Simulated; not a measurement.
# GeH4 (singlet): correlated methods under varied settings at scale of all distances = 1.471

Aim: run GeH4 (singlet) at one geometry under a spread of methods and options, and see what each costs and gives.

The runs use an electronic-structure code, Gaussian basis; the settings change from run to run.

19 further runs of the same task are left out: 1 for a mislabelled method, 1 for a known fault of the program, 11 that didn't finish, 6 set aside as unsound or not needed.

## (1) The geometry

The geometry derives from a PBE0/def2-TZVP stationary point (not a proven minimum). All distances are scaled together. No spin-orbit coupling is included. The filled d shell of Ge may be among the frozen orbitals whatever the setting's name suggests; the logs give the count.

5 atoms, charge 0, spin multiplicity 1.

Atoms are counted from 1 here; the program's logs count them from 0.

No contacts short enough for the rule that draws bonds.

Geometry (Å):

| atom | x (Å) | y (Å) | z (Å) |
| --- | --- | --- | --- |
| Ge1 | 0.0000 | 0.0000 | 0.0000 |
| H2 | 1.3008 | 1.3051 | 1.3034 |
| H3 | -1.3061 | -1.3004 | 1.3028 |
| H4 | -1.3001 | 1.3011 | -1.3080 |
| H5 | 1.3053 | -1.3058 | -1.2981 |

## (2) CCSD on RHF/cc-pVDZ

Contents of in.yaml:

```yaml
crystal:
  periodic: [false, false, false]
  atoms:
    - {symbol: Ge, position_ang: [0.000000, 0.000000, 0.000000]}
    - {symbol: H, position_ang: [1.300840, 1.305069, 1.303375]}
    - {symbol: H, position_ang: [-1.306080, -1.300395, 1.302808]}
    - {symbol: H, position_ang: [-1.300107, 1.301119, -1.308049]}
    - {symbol: H, position_ang: [1.305347, -1.305793, -1.298134]}
basis:
  gaussian: {orbitals: cc-pVDZ}
magnetization: {spin_polarized: false}
correlation: {method: ccsd, electrons: outside_noble_gas}
scf: {lower_state_search: full}
```

Started as:

```sh
$ dft run in.yaml --threads 1 --pin off --events-out ev --progress --plain --max-ram 2393MiB
```

Log:

```text
Functional definition: HF
  name "HF"
  cite "Fock, Z. Phys. 61, 126 (1930) doi:10.1007/BF01340294"
  parent pbe
  exchange = exact_x
  correlation = 0
497 factors; integrals over basis functions are off by at most 1.1e-3 eV
mean field evaluation 1: about -56526.8264 eV, gradient 8.8e0 eV
mean field evaluation 2: about -56526.8281 eV, gradient 8.8e0 eV
mean field evaluation 4: about -56527.2857 eV, gradient 1.0e0 eV
mean field evaluation 8: about -56527.2948 eV, gradient 1.8e-4 eV
mean field evaluation 16: about -56527.2948 eV, gradient 1.7e-6 eV
mean field -56527.29477832 eV, -2077.3397675267 hartree, gradient 1.7e-6 eV, S^2 0.000000; 0 other end points of the search recorded, 0 dependent functions left out; unrestricted orbitals would lower it
14 core orbitals not correlated: weight in the atoms' cores, before any rotation towards them, 1.000 or more for the frozen orbitals, at most 0.000 for the correlated occupied ones
reference -56527.29477832 eV, -2077.3397675267 hartree; 4, 4 occupied and 29, 29 virtual orbitals, 497 factors
second order -3.71453093 eV of doubles, -0.00000000 eV of singles
cycle   1  -4.52025910 eV  change   -8.1e-1 eV  update   1.2e-1
cycle   2  -5.13717720 eV  change   -6.2e-1 eV  update   5.9e-2
cycle   3  -5.15396219 eV  change   -1.7e-2 eV  update   9.3e-3
cycle   4  -5.15650345 eV  change   -2.5e-3 eV  update   3.7e-3
cycle   5  -5.15814548 eV  change   -1.6e-3 eV  update   1.7e-3
cycle   6  -5.15763767 eV  change    5.1e-4 eV  update   7.4e-4
cycle   7  -5.15740925 eV  change    2.3e-4 eV  update   2.6e-4
cycle   8  -5.15771368 eV  change   -3.0e-4 eV  update   7.9e-5
cycle   9  -5.15761166 eV  change    1.0e-4 eV  update   1.5e-5
cycle  10  -5.15763510 eV  change   -2.3e-5 eV  update   3.5e-6
cycle  11  -5.15763264 eV  change    2.5e-6 eV  update   5.2e-7
WARN: the results are in doubt because among natural orbitals full CI differs from the method by -0.165 eV
Total energy: -56532.45241096 eV, -2077.5293070302 hartree
In doubt: among natural orbitals full CI differs from the method by -0.165 eV
```

Wall time 0.66 s (1 thread of Arm Neoverse V1, shared host).

From the report: correlation -5.1576 eV; T1 0.022; largest double amplitude 0.14. The program marks this result as in doubt; its last lines say why.

## (3) CCSDTQ on RHF/STO-3G

in.yaml: that of step 2 with these lines changed.

```diff
@@ -9,5 +9,5 @@
 basis:
-  gaussian: {orbitals: cc-pVDZ}
+  gaussian: {orbitals: STO-3G}
 magnetization: {spin_polarized: false}
-correlation: {method: ccsd, electrons: outside_noble_gas}
-scf: {lower_state_search: full}
+hamiltonian: {pseudopotentials: {relativity: none}}
+correlation: {method: ccsdtq, electrons: outside_noble_gas}
```

Launched as before.

Log:

```text
Functional definition: HF
  name "HF"
  cite "Fock, Z. Phys. 61, 126 (1930) doi:10.1007/BF01340294"
  parent pbe
  exchange = exact_x
  correlation = 0
264 factors; integrals over basis functions are off by at most 3.3e-8 eV
mean field evaluation 1: about -55878.3299 eV, gradient 1.3e1 eV
mean field evaluation 2: about -55878.3283 eV, gradient 1.3e1 eV
mean field evaluation 4: about -55879.6311 eV, gradient 1.2e0 eV
mean field evaluation 8: about -55879.6474 eV, gradient 1.5e-6 eV
mean field evaluation 16: about -55879.6593 eV, gradient 2.1e-2 eV
mean field evaluation 32: about -55856.6633 eV, gradient 1.2e1 eV
mean field -55879.64741288 eV, -2053.5391658378 hartree, gradient 1.4e-6 eV, S^2 0.000000; 1 other end points of the search recorded, 0 dependent functions left out; unrestricted orbitals would lower it
mean field evaluation 64: about -55879.8935 eV, gradient 1.5e0 eV
mean field evaluation 96: about -55881.0357 eV, gradient 2.8e0 eV
mean field evaluation 128: about -55881.0453 eV, gradient 1.2e0 eV
mean field evaluation 160: about -55880.1094 eV, gradient 7.3e0 eV
unrestricted determinant -55881.47753434 eV, -2053.6064215611 hartree, S^2 1.8797
14 core orbitals not correlated: weight in the atoms' cores, before any rotation towards them, 0.999 or more for the frozen orbitals, at most 0.001 for the correlated occupied ones
reference -55879.64741288 eV, -2053.5391658378 hartree; 4, 4 occupied and 4, 4 virtual orbitals, 264 factors
second order -3.20254576 eV of doubles, -0.00000000 eV of singles
cycle   1  -4.48237021 eV  change    -1.3e0 eV  update   1.6e-1
cycle   2  -5.66838318 eV  change    -1.2e0 eV  update   8.3e-2
cycle   3  -5.68859425 eV  change   -2.0e-2 eV  update   2.0e-2
cycle   4  -5.73896826 eV  change   -5.0e-2 eV  update   1.3e-2
cycle   5  -5.80252834 eV  change   -6.4e-2 eV  update   6.6e-3
cycle   6  -5.77630668 eV  change    2.6e-2 eV  update   4.0e-3
cycle   7  -5.77988657 eV  change   -3.6e-3 eV  update   7.4e-4
cycle   8  -5.77535217 eV  change    4.5e-3 eV  update   5.8e-4
cycle   9  -5.77713579 eV  change   -1.8e-3 eV  update   2.9e-4
cycle  10  -5.77672386 eV  change    4.1e-4 eV  update   1.1e-4
cycle  11  -5.77680261 eV  change   -7.9e-5 eV  update   2.5e-5
cycle  12  -5.77671298 eV  change    9.0e-5 eV  update   1.3e-5
cycle  13  -5.77675778 eV  change   -4.5e-5 eV  update   1.0e-5
cycle  14  -5.77675823 eV  change   -4.4e-7 eV  update   5.4e-6
cycle  15  -5.77675589 eV  change    2.3e-6 eV  update   2.5e-6
cycle  16  -5.77675579 eV  change    9.6e-8 eV  update   1.3e-6
cycle  17  -5.77675454 eV  change    1.3e-6 eV  update   7.9e-7
cycle  18  -5.77675444 eV  change    9.3e-8 eV  update   4.4e-7
Total energy: -55885.42416732 eV, -2053.7514576480 hartree
```

It took 1.4 s on 1 thread of Arm Neoverse V1, shared host.

From the report: correlation -5.7768 eV; T1 0.010; largest double amplitude 0.18.

## (4) CASSCF(4,2)/6-31G

in.yaml: that of step 3 with these lines changed.

```diff
@@ -9,5 +9,3 @@
 basis:
-  gaussian: {orbitals: STO-3G}
-magnetization: {spin_polarized: false}
-hamiltonian: {pseudopotentials: {relativity: none}}
-correlation: {method: ccsdtq, electrons: outside_noble_gas}
+  gaussian: {orbitals: 6-31G}
+correlation: {active_space: {window: {electrons: 4, orbitals: 2}}}
```

Same command.

Log:

```text
Functional definition: HF
  name "HF"
  cite "Fock, Z. Phys. 61, 126 (1930) doi:10.1007/BF01340294"
  parent pbe
  exchange = exact_x
  correlation = 0
386 factors; integrals over basis functions are off by at most 3.5e-4 eV
mean field evaluation 1: about -56518.3948 eV, gradient 7.1e0 eV
mean field evaluation 2: about -56518.3939 eV, gradient 7.1e0 eV
mean field evaluation 4: about -56518.7102 eV, gradient 1.2e0 eV
mean field evaluation 8: about -56518.7210 eV, gradient 1.9e-5 eV
mean field -56518.72099135 eV, -2077.0246866670 hartree, gradient 1.8e-6 eV, S^2 0.000000; 0 other end points of the search recorded, 0 dependent functions left out
reference -56518.72099135 eV, -2077.0246866670 hartree; 18, 18 occupied and 19, 19 virtual orbitals, 386 factors
state -56518.72099135 eV, -2077.0246866670 hartree
Total energy: -56518.72099135 eV, -2077.0246866670 hartree
```

Wall time 0.93 s (1 thread of Arm Neoverse V1, shared host).

From the report: 1 determinant; active occupations 2.00, 2.00. With so small a space the active step adds no correlation: the energy is the mean field's.

## (5) BCCD on UHF/6-31G

in.yaml: that of step 4 with these lines changed.

```diff
@@ -10,2 +10,4 @@
   gaussian: {orbitals: 6-31G}
-correlation: {active_space: {window: {electrons: 4, orbitals: 2}}}
+magnetization: {spin_polarized: true, initial_magnetization: 0}
+correlation: {method: bccd, electrons: outside_noble_gas}
+output: {forces: true}
```

The command is unchanged.

Log:

```text
Functional definition: HF
  name "HF"
  cite "Fock, Z. Phys. 61, 126 (1930) doi:10.1007/BF01340294"
  parent pbe
  exchange = exact_x
  correlation = 0
386 factors; integrals over basis functions are off by at most 3.5e-4 eV
mean field evaluation 1: about -56518.3948 eV, gradient 5.0e0 eV
mean field evaluation 2: about -56518.3939 eV, gradient 5.0e0 eV
mean field evaluation 4: about -56518.7104 eV, gradient 8.2e-1 eV
mean field evaluation 8: about -56518.7210 eV, gradient 1.7e-5 eV
mean field evaluation 16: about -56519.4157 eV, gradient 1.5e0 eV
mean field evaluation 32: about -56518.5955 eV, gradient 5.2e0 eV
mean field evaluation 64: about -56518.7210 eV, gradient 3.6e-2 eV
mean field evaluation 96: about -56519.4874 eV, gradient 9.7e-1 eV
mean field evaluation 128: about -56519.3891 eV, gradient 1.6e-2 eV
mean field evaluation 160: about -56517.5858 eV, gradient 3.2e0 eV
mean field evaluation 192: about -56517.9800 eV, gradient 2.7e0 eV
mean field evaluation 224: about -56513.6741 eV, gradient 4.6e0 eV
mean field evaluation 256: about -56517.4028 eV, gradient 1.5e-4 eV
mean field evaluation 288: about -56517.0965 eV, gradient 2.8e-2 eV
mean field evaluation 320: about -56516.7849 eV, gradient 1.8e0 eV
mean field evaluation 352: about -56514.9120 eV, gradient 6.5e0 eV
mean field evaluation 384: about -56519.2485 eV, gradient 1.1e-4 eV
mean field -56519.52947388 eV, -2077.0543978521 hartree, gradient 1.3e-6 eV, S^2 1.449876; 19 other end points of the search recorded, 0 dependent functions left out
determinant -56519.52947388 eV, -2077.0543978521 hartree, with singles and doubles -56522.79416346 eV, -2077.1743729812 hartree
determinant -56519.51545886 eV, -2077.0538828097 hartree, with singles and doubles -56522.86112734 eV, -2077.1768338584 hartree
determinant -56519.38914983 eV, -2077.0492410385 hartree, with singles and doubles -56522.82539506 eV, -2077.1755207213 hartree
determinant -56517.40279793 eV, -2076.9762439525 hartree, with singles and doubles -56520.12785739 eV, -2077.0763880403 hartree
determinant -56517.09652656 eV, -2076.9649886871 hartree, with singles and doubles -56519.36499843 eV, -2077.0483534909 hartree
determinant -56517.09509056 eV, -2076.9649359150 hartree, with singles and doubles -56519.14031818 eV, -2077.0400966438 hartree
determinant -56516.97389462 eV, -2076.9604820464 hartree, with singles and doubles -56519.61690241 eV, -2077.0576107912 hartree
determinant -56519.52947388 eV, -2077.0543978521 hartree, with singles and doubles -56522.89532023 eV, -2077.1780904240 hartree
determinant -56519.51545886 eV, -2077.0538828097 hartree, with singles and doubles -56522.93049596 eV, -2077.1793831080 hartree
determinant -56519.38914983 eV, -2077.0492410385 hartree, with singles and doubles -56522.92542643 eV, -2077.1791968065 hartree
14 core orbitals not correlated: weight in the atoms' cores, before any rotation towards them, 1.000 or more for the frozen orbitals, at most 0.000 for the correlated occupied ones
reference -56519.51545886 eV, -2077.0538828097 hartree; 4, 4 occupied and 19, 19 virtual orbitals, 386 factors
second order -1.36899185 eV of doubles, -0.00000000 eV of singles
cycle   1  -3.82596165 eV  change   -4.1e-1 eV  update   1.1e-1
cycle   2  -3.55677581 eV  change    2.7e-1 eV  update   5.4e-2
cycle   3  -3.42593824 eV  change    1.3e-1 eV  update   2.9e-2
cycle   4  -3.42234676 eV  change    3.6e-3 eV  update   1.9e-2
cycle   5  -3.48515195 eV  change   -6.3e-2 eV  update   1.4e-2
cycle   6  -3.49274141 eV  change   -7.6e-3 eV  update   7.6e-3
cycle   7  -3.48759477 eV  change    5.1e-3 eV  update   4.9e-3
cycle   8  -3.47714365 eV  change    1.0e-2 eV  update   2.1e-3
cycle   9  -3.47836473 eV  change   -1.2e-3 eV  update   8.3e-4
cycle  10  -3.48042658 eV  change   -2.1e-3 eV  update   5.4e-4
cycle  11  -3.47946333 eV  change    9.6e-4 eV  update   2.8e-4
cycle  12  -3.47991996 eV  change   -4.6e-4 eV  update   9.5e-5
cycle  13  -3.47983235 eV  change    8.8e-5 eV  update   4.6e-5
cycle  14  -3.47985293 eV  change   -2.1e-5 eV  update   2.1e-5
cycle  15  -3.47985002 eV  change    2.9e-6 eV  update   9.7e-6
cycle  16  -3.47984387 eV  change    6.2e-6 eV  update   4.6e-6
cycle  17  -3.47983921 eV  change    4.7e-6 eV  update   1.9e-6
cycle  18  -3.47983762 eV  change    1.6e-6 eV  update   8.8e-7
cycle  19  -3.47983908 eV  change   -1.5e-6 eV  update   4.2e-7
WARN: the results are in doubt because among natural orbitals full CI differs from the method by -0.240 eV
the calculation of the forces begins
Total energy: -56522.99529794 eV, -2077.1817645372 hartree
Atom 0 at     0.000000     0.000000     0.000000 Å, force     0.000000    -0.000000     0.000000 eV/Å
Atom 1 at     1.300840     1.305069     1.303375 Å, force    -1.401034    -1.405589    -1.403894 eV/Å
Atom 2 at    -1.306080    -1.300395     1.302808 Å, force     1.406678     1.400554    -1.403283 eV/Å
Atom 3 at    -1.300107     1.301119    -1.308049 Å, force     1.400244    -1.401334     1.408927 eV/Å
Atom 4 at     1.305347    -1.305793    -1.298134 Å, force    -1.405888     1.406369     1.398249 eV/Å
Dipole moment:    -0.000000     0.000000     0.000000 e Å
In doubt: among natural orbitals full CI differs from the method by -0.240 eV
```

It took 4.5 s on 1 thread of Arm Neoverse V1, shared host.

From the report: ⟨S²⟩ of the determinant 1.359 (pure singlet: 0.00); correlation -3.4798 eV; largest double amplitude 0.15. The determinant is far from a pure spin state, so its energy mixes those of several spin states (harmless only where they are near-degenerate, as at dissociation). The program marks this result as in doubt; its last lines say why.

## (6) CCSDT/6-31G

in.yaml: that of step 5 with these lines changed.

```diff
@@ -9,5 +9,5 @@
 basis:
-  gaussian: {orbitals: 6-31G}
+  gaussian: {orbitals: 6-31G, point_charges: [{charge: -1.00, position_ang: [4.643, -0.494, -0.594]}]}
 magnetization: {spin_polarized: true, initial_magnetization: 0}
-correlation: {method: bccd, electrons: outside_noble_gas}
-output: {forces: true}
+hamiltonian: {xc: {name: r2SCAN}}
+correlation: {method: ccsdt, electrons: outside_noble_gas, diis_vectors: 12}
```

Same command.

Log:

```text
Functional definition: r2SCAN
  name "r2SCAN"
  cite "Furness, Kaplan, Ning, Perdew & Sun, J. Phys. Chem. Lett. 11, 8208 (2020) doi:10.1021/acs.jpclett.0c02405"
  cite "Furness, Kaplan, Ning, Perdew & Sun, J. Phys. Chem. Lett. 11, 9248 (2020) doi:10.1021/acs.jpclett.0c03077"
  parent r2scan
  parameter k0 = 0.174
  parameter k1 = 0.065
  parameter a1 = 4.9479
  exchange = r2scan_x(k0 = k0, k1 = k1, a1 = a1)
  correlation = r2scan_c
642 factors; integrals over basis functions are off by at most 7.3e-8 eV
mean field evaluation 1: about -56565.1382 eV, gradient 8.6e0 eV
mean field evaluation 2: about -56565.1365 eV, gradient 8.6e0 eV
mean field evaluation 4: about -56565.8282 eV, gradient 1.6e0 eV
mean field evaluation 8: about -56565.8658 eV, gradient 1.6e-1 eV
mean field evaluation 16: about -56565.8661 eV, gradient 3.0e-5 eV
mean field evaluation 32: about -56565.8649 eV, gradient 5.7e-2 eV
mean field -56565.86614266 eV, -2078.7572390218 hartree, gradient 1.2e-6 eV, S^2 0.000000; 6 other end points of the search recorded, 0 dependent functions left out
14 core orbitals not correlated: weight in the atoms' cores, before any rotation towards them, 1.000 or more for the frozen orbitals, at most 0.000 for the correlated occupied ones
reference -56518.38793995 eV, -2077.0124472539 hartree; 4, 4 occupied and 19, 19 virtual orbitals, 642 factors
second order -3.03785413 eV of doubles, -0.33994092 eV of singles
cycle   1  -4.06298049 eV  change   -7.1e-1 eV  update   1.3e-1
cycle   2  -4.84678357 eV  change   -7.8e-1 eV  update   7.3e-2
cycle   3  -4.91415523 eV  change   -6.7e-2 eV  update   2.1e-2
cycle   4  -4.93271107 eV  change   -1.9e-2 eV  update   8.5e-3
cycle   5  -4.94356512 eV  change   -1.1e-2 eV  update   3.6e-3
cycle   6  -4.94417276 eV  change   -6.1e-4 eV  update   1.3e-3
cycle   7  -4.94302118 eV  change    1.2e-3 eV  update   5.5e-4
cycle   8  -4.94307818 eV  change   -5.7e-5 eV  update   2.9e-4
cycle   9  -4.94352035 eV  change   -4.4e-4 eV  update   1.4e-4
cycle  10  -4.94314452 eV  change    3.8e-4 eV  update   7.4e-5
cycle  11  -4.94330340 eV  change   -1.6e-4 eV  update   3.5e-5
cycle  12  -4.94330599 eV  change   -2.6e-6 eV  update   1.5e-5
cycle  13  -4.94327119 eV  change    3.5e-5 eV  update   7.5e-6
cycle  14  -4.94327933 eV  change   -8.1e-6 eV  update   3.9e-6
cycle  15  -4.94327695 eV  change    2.4e-6 eV  update   2.0e-6
cycle  16  -4.94327772 eV  change   -7.7e-7 eV  update   7.4e-7
Total energy: -56523.33121767 eV, -2077.1941093594 hartree
```

Run time: 8 s. Hardware: 1 thread of Arm Neoverse V1, shared host.

From the report: ⟨S²⟩ of the determinant 0.000 (pure singlet: 0.00); correlation -4.9433 eV; T1 0.022; largest double amplitude 0.18. The orbitals are Kohn-Sham ones, so correlation energy and T1 don't compare with those on Hartree-Fock orbitals.

## (7) The runs in one table

Where basis and cores are those of an earlier FCI/6-31G run (-56523.3085 eV), and the state is the same kind, the miss against it is given. † marks a result that the program doubts.

| level | correlated | functions | energy (eV) | from FCI (meV) | time |
| --- | --- | --- | --- | --- | --- |
| CCSD on RHF/cc-pVDZ † | outside noble gas | 47 | -56532.4524 |  | 0.66 s |
| CCSDTQ on RHF/STO-3G | outside noble gas | 22 | -55885.4242 |  | 1.4 s |
| CASSCF(4,2)/6-31G |  | 37 | -56518.7210 | 4587.5 | 0.93 s |
| BCCD on UHF/6-31G † | outside noble gas | 37 | -56522.9953 | 313.2 | 4.5 s |
| CCSDT/6-31G (beside a point charge, on r2SCAN orbitals) | outside noble gas | 37 | -56523.3312 |  | 8 s |

## (8) What came out

| quantity | value |
| --- | --- |
| runs | 5 |
| quickest | CCSD on RHF/cc-pVDZ †, 0.66 s |
| slowest | CCSDT/6-31G (beside a point charge, on r2SCAN orbitals), 8 s |

**Reading.** Total energies in different bases, with other cores or another treatment of relativity can't be set against each other. CCSDT/6-31G (beside a point charge, on r2SCAN orbitals) took 12 times as long as CCSD on RHF/cc-pVDZ †; the jobs differ in more than the method. Hartree-Fock, CASSCF and CASCI lack dynamic correlation by design.
